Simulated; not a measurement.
TaGa3: convergence with smearing width

Input of the first run (smearing width 0.3 eV); the others differ in this setting and in those tied to it:

The input input.yaml:

```yaml
crystal:
  lattice:
    - [-1.895, 1.895, 4.47]
    - [1.895, -1.895, 4.47]
    - [1.895, 1.895, -4.47]
  atoms:
    - { symbol: Ta, position: [0.0, 0.0, 0.0] }
    - { symbol: Ga, position: [0.25, 0.75, 0.5] }
    - { symbol: Ga, position: [0.75, 0.25, 0.5] }
    - { symbol: Ga, position: [0.5, 0.5, 0.0] }
hamiltonian:
  xc: r2scan
  pseudopotentials: { kind: nc }
kpoints:
  mp_grid: { grid: [8, 8, 8] }
scf:
  occupations: { method: methfessel_paxton, width: 0.3 }
output:
  forces: true
  stress: true
  eigenvalues: true
```

Potentials or basis: NC.

The run is started by

```sh
$ dft run input.yaml --threads 2 --pin off --max-ram 5632MiB --backend cpu --events-out ev --progress --plain --runs-dir out
```

Hardware: 2 threads of Intel(R) Xeon(R) Platinum 8375C CPU @ 2.90GHz (Ice Lake) (shared host).

| smearing width | energy less the tightest run, at zero smearing (meV/atom) | pressure (GPa) | SCF cycles | CPU time (s) | peak memory (GiB) |
| --- | --- | --- | --- | --- | --- |
| 0.3 eV | 0.34 | -3.78 | 9 | 59 | 1.6 |
| 0.2 eV | -0.03 | -3.75 | 9 | 58 | 1.6 |
| 0.15 eV | -0.07 | -3.74 | 9 | 59 | 1.6 |
| 0.1 eV | -0.05 | -3.74 | 9 | 59 | 1.6 |
| 0.05 eV | -0.03 | -3.73 | 10 | 62 | 1.6 |
| 0.025 eV | -0.02 | -3.73 | 10 | 66 | 1.6 |
| 0.01 eV | 0.00 | -3.73 | 9 | 50 | 1.6 |
| 0.005 eV | 0.00 | -3.73 | 10 | 69 | 1.6 |

Against the tightest run, the energy stays within 1 meV/atom from 0.3 eV on; the pressure stays within 0.1 GPa from 0.3 eV on. Narrower smearing needs a denser k mesh, so at a fixed mesh the narrowest width isn't the most accurate. The tightest run that finished is the yardstick and may itself not be fully converged.

Spin-orbit coupling is left out, which matters for the levels of Ta.
